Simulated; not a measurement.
# BePd: response to strain

Aim: deform BePd (equal xy, yz and zx engineering shear strains of -1 %) and compute stress, forces and field gradients with LAPW, PAW and all-electron datasets made for the crystal.

Program: an electronic-structure code. Level of theory: DFT LDA, scalar-relativistic. These are calculated values, not measurements.

## 1. The starting structure

It takes space group Pm-3m (No. 221, cubic). The conventional cell has a = 2.813 Å, b = 2.813 Å, c = 2.813 Å, α = 90.00°, β = 90.00°, γ = 90.00°. Be (site symmetry m-3m) is surrounded by 8 Pd at 2.44 Å. Pd (site symmetry m-3m) is surrounded by 8 Be at 2.44 Å.

Structure file:

```
Be Pd
1.0
     2.81300    0.00000    0.00000
     0.00000    2.81300    0.00000
     0.00000    0.00000    2.81300
Be Pd
1 1
Direct
  0.00000 0.00000 0.00000
  0.50000 0.50000 0.50000
```

Atoms are numbered in the order of the input: Be1, Pd2.

## 2. The deformed structure

Space group Pm-3m before, R-3m after.

## 3. Full-potential LAPW

Contents of input.yaml:

```yaml
crystal:
  lattice:
    - [2.813, -0.014065, -0.014065]
    - [-0.014065, 2.813, -0.014065]
    - [-0.014065, -0.014065, 2.813]
  atoms:
    - { symbol: Be, position: [0.0, 0.0, 0.0] }
    - { symbol: Pd, position: [0.5, 0.5, 0.5] }
kpoints:
  mp_grid: { grid: [12, 12, 12] }
  band_path:
    path:
      - [0.0, 0.0, 0.0]
      - [0.5, 0.0, 0.0]
      - [0.5, -0.5, 0.5]
      - [0.4901240068, -0.5098759932, 0.4901240068]
      - [0.4901240068, 0.4901240068, 0.4901240068]
      - [0.0, 0.0, 0.0]
      - [0.5, -0.5, 0.0]
    npoints: 5
scf:
  occupations: { method: fermi_dirac, width: 0.08 }
hamiltonian:
  xc: lda
  pseudopotentials: { kind: all_electron, lapw: { basis_error: 0.001 } }
output:
  forces: true
  stress: true
  eigenvalues: true
```

Started as:

```bash
$ dft run input.yaml --threads 1 --pin off --max-ram 3072MiB --backend cpu --events-out ev --progress --plain --runs-dir out
```

The log of the run, cut to the lines that bear on the results:

```text
LAPW: plane waves up to 8.158 Å⁻¹, error target 1.0e-3 eV per atom; small_component_spin mean_spin; Be in spheres of 1.005 Å, 4 of its electrons in bands, Dirac shells []; Pd in spheres of 1.407 Å, 28 of its electrons in bands, Dirac shells []
[...]
Pseudopotentials: kind: all_electron
Pseudopotential: Be, LAPW, valence charge 4, Koelling and Harmon's equation, gaussian nucleus
Pseudopotential: Pd, LAPW, valence charge 28, Koelling and Harmon's equation, gaussian nucleus
Functional definition: SPW92
[...]
Crystal: 2 atoms, lattice volume = 22.258 Å³
Basis set: ecut = 253.58735409025581 eV, 203 PW (Γ), exchange–correlation at level 2
Bands: 20, of which v1, the nominal top of the filled ones, is band 16 counted from 1 (15 counted from 0)
Symmetry: 12 space group operations
Space group: R-3m (ITA 166), of the structure as read, at distance tolerance 2.8e-5 Å
k-points: 189 of 1728
[...]
SCF iter   1: F=—  HF=-137580.431431 eV  |F-HF|=—  |Δ(HF+E_count)|=         —  Δρ=9.59e-2  dr2=2.77e0  ethr=8.65e-3  ⟨swp⟩=2.0  Hψ=24140  notcnv=0
[...]
the basis was enlarged: its passes take 111.3 KiB over the memory plan, 1 of 1 planned eigensolver slots
[...]
SCF iter   8: F=-137577.221392 eV  HF=-137577.221392 eV  |F-HF|=1.16e-9  |Δ(HF+E_count)|=   1.28e-7  Δρ=1.29e-6  dr2=3.90e-10  ethr=5.52e-10  ⟨swp⟩=2.3  Hψ=10553  notcnv=0
[...]
NSCF: frozen V_eff on 31 k-points
SCF converged after 8 iterations
Free energy (F): -137577.221392 eV
[...]
E sigma→0 (E₀):  -137577.212653 eV
Entropy (-TS):   -0.017479 eV (-8.739 meV/atom)
Fermi energy:    17.927577 eV
[...]
--- Forces (eV/Å), atoms counted from 1 ---
  atom   1  Be    -0.00000000     0.00000000    -0.00000000
  atom   2  Pd     0.00000000     0.00000000    -0.00000000
[...]
--- Stress (GPa, compression-positive) ---
       -7.955662       0.696029       0.696029
        0.696029      -7.955662       0.696029
        0.696029       0.696029      -7.955662
  P = ⅓ Tr σ = -7.9557 GPa (-79.557 kbar)
--- Band table (eV; the first three rows and the last of 189) ---
  k-point 0: bands = ["-307.9174", "-307.9174", "-307.9068", "-307.8998", "-307.8998", "-81.1660", "-67.2849", "-33.0091", "-32.9911", "-32.9911", "8.2802", "12.3212", "12.3212", "15.5736", "15.6224", "15.6224", "23.1633", "23.2476", "23.2476", "32.3207"]
[...]
```

It took 26 s on 1 thread of Arm Neoverse V1, shared host; peak memory 0.48 GiB.

This run gives: pressure -7.96 GPa; no gap.

## 4. PAW on the default files

Contents of input.yaml:

```yaml
crystal:
  lattice:
    - [2.813, -0.014065, -0.014065]
    - [-0.014065, 2.813, -0.014065]
    - [-0.014065, -0.014065, 2.813]
  atoms:
    - { symbol: Be, position: [0.0, 0.0, 0.0] }
    - { symbol: Pd, position: [0.5, 0.5, 0.5] }
kpoints:
  mp_grid: { grid: [12, 12, 12] }
scf:
  occupations: { method: fermi_dirac, width: 0.08 }
hamiltonian:
  xc: lda
  pseudopotentials: { kind: paw }
output:
  forces: true
  stress: true
  eigenvalues: true
  efg: { contact_densities: true }
```

Started as:

```bash
$ dft run input.yaml --threads 1 --pin off --max-ram 3072MiB --backend cpu --events-out ev --progress --plain --runs-dir out
```

The log of the run, cut to the lines that bear on the results:

```text
Pd: output.efg is read without spin–orbit coupling, which moves field gradients at and beside such atoms by some per cent and up to a factor of two; PAW files take it under magnetization.noncollinear and magnetization.spin_orbit
[...]
Pseudopotentials: kind: paw
Pseudopotential: Be, paw, valence charge 2, recommended cutoff 420 eV (normal)
Pseudopotential: Pd, paw, valence charge 18, recommended cutoff 420 eV (normal)
[... 1 set-up line as earlier in the session ...]
[...]
Crystal: 2 atoms, lattice volume = 22.258 Å³
Basis set: ecut = 420 eV, 455 PW (Γ)
Bands: 14, of which v1, the nominal top of the filled ones, is band 10 counted from 1 (9 counted from 0)
[... 2 set-up lines as earlier in the session ...]
k-points: 189 of 1728
[...]
--- Forces (eV/Å), atoms counted from 1 ---
  atom   1  Be     0.00000000     0.00000000     0.00000000
  atom   2  Pd     0.00000000     0.00000000     0.00000000
[...]
--- Stress (GPa, compression-positive) ---
       -7.915940       0.697232       0.697232
        0.697232      -7.915940       0.697232
        0.697232       0.697232      -7.915940
  P = ⅓ Tr σ = -7.9159 GPa (-79.159 kbar)
--- PAW observables at the nuclei: V_zz in 10²¹ V/m², potentials from the cell's mean, atoms counted from 1 ---
  atom   1  Be V_zz =    -0.013321   η = 0.0000   by run symmetry: allowed
            electrostatic potential = -251.394810 V   contact ρ = 232.444677 e/Å³
  atom   2  Pd V_zz =    +0.499192   η = 0.0000   by run symmetry: allowed
            electrostatic potential = -7251.139834 V   contact ρ = 862110.912565 e/Å³
--- Band table (eV; the first three rows and the last of 189) ---
  k-point 0: bands = ["-68.6178", "-34.3286", "-34.3099", "-34.3099", "6.9819", "11.0282", "11.0282", "14.2734", "14.3225", "14.3225", "21.8638", "21.9480", "21.9480", "31.0180"]
[...]
```

Wall time 4.1 s (1 thread of Arm Neoverse V1, shared host); peak memory 0.35 GiB.

In short: pressure -7.92 GPa; no gap; Vzz Be1 -0.01 (η = 0.00), Pd2 0.50 (η = 0.00) (10²¹ V/m²).

## 5. All-electron PAW on datasets made for the crystal

input.yaml: that of step 4 with these lines changed.

```diff
@@ -14,3 +14,3 @@
   xc: lda
-  pseudopotentials: { kind: paw }
+  pseudopotentials: { kind: all_electron, datasets: crystal }
 output:
```

Started as:

```bash
$ dft run input.yaml --threads 1 --pin off --max-ram 3072MiB --backend cpu --events-out ev --progress --plain --runs-dir out
```

The log of the run, cut to the lines that bear on the results:

```text
[...]
Pd: output.efg is read without spin–orbit coupling, which moves field gradients at and beside such atoms by some per cent and up to a factor of two; PAW files take it under magnetization.noncollinear and magnetization.spin_orbit
[...]
[... 1 set-up line as earlier in the session ...]
Pseudopotential: Be, paw, valence charge 2, recommended cutoff 280 eV (normal), Koelling and Harmon's equation, gaussian nucleus
Pseudopotential: Pd, paw, valence charge 18, recommended cutoff 280 eV (normal), Koelling and Harmon's equation, gaussian nucleus
[... 1 set-up line as earlier in the session ...]
[...]
Crystal: 2 atoms, lattice volume = 22.258 Å³
Basis set: ecut = 280 eV, 251 PW (Γ)
Bands: 10, of which v1, the nominal top of the filled ones, is band 6 counted from 1 (5 counted from 0)
[... 2 set-up lines as earlier in the session ...]
[...]
--- Forces (eV/Å), atoms counted from 1 ---
  atom   1  Be    -0.00000000    -0.00000000     0.00000000
  atom   2  Pd     0.00000000     0.00000000     0.00000000
[...]
--- Stress (GPa, compression-positive) ---
       -7.952728       0.696057       0.696057
        0.696057      -7.952728       0.696057
        0.696057       0.696057      -7.952728
  P = ⅓ Tr σ = -7.9527 GPa (-79.527 kbar)
  It holds what live shells' own plane waves past their cutoff add
--- PAW observables at the nuclei: V_zz in 10²¹ V/m², potentials from the cell's mean, atoms counted from 1 ---
  atom   1  Be V_zz =    -0.019096   η = 0.0000   by run symmetry: allowed
            electrostatic potential = -249.628106 V   contact ρ = 232.475300 e/Å³
  atom   2  Pd V_zz =    +0.504664   η = 0.0000   by run symmetry: allowed
            electrostatic potential = -7247.108397 V   contact ρ = 862101.217193 e/Å³
--- Band table (eV; the first three rows and the last of 189) ---
  k-point 0: bands = ["8.2802", "12.3214", "12.3214", "15.5735", "15.6223", "15.6223", "23.1633", "23.2476"]
[...]
```

Run time: 11 s. Hardware: 1 thread of Arm Neoverse V1, shared host; peak memory 0.48 GiB.

Result: pressure -7.95 GPa; no gap; Vzz Be1 -0.02 (η = 0.00), Pd2 0.50 (η = 0.00) (10²¹ V/m²).

## 6. Stress and forces compared

Stress (GPa, compression positive):

| method | xx | yy | zz | yz | xz | xy |
| --- | --- | --- | --- | --- | --- | --- |
| LAPW | -7.96 | -7.96 | -7.96 | 0.70 | 0.70 | 0.70 |
| PAW | -7.92 | -7.92 | -7.92 | 0.70 | 0.70 | 0.70 |
| crystal datasets | -7.95 | -7.95 | -7.95 | 0.70 | 0.70 | 0.70 |

```
          method  pressure (GPa)  Vzz Be1 (10²¹ V/m²)  Vzz Pd2 (10²¹ V/m²)  SCF cycles, all passes
            LAPW           -7.96                    –                    –                       8
             PAW           -7.92                -0.01                 0.50                       6
crystal datasets           -7.95                -0.02                 0.50                       9
```

## 7. Summary of results

```
                                 quantity                                              value
                                 pressure  LAPW -7.96, PAW -7.92, crystal datasets -7.95 GPa
largest shear or deviatoric stress (LAPW)                                           0.70 GPa
```

What this shows: The largest part of the stress beyond the pressure is 0.70 GPa in size; the atoms are carried along and not relaxed. No run of the undeformed cell stands beside it, so the pressure holds what the given cell had before the change. PAW: stress within 0.04 GPa of LAPW. Crystal datasets: stress within 0.01 GPa of LAPW.
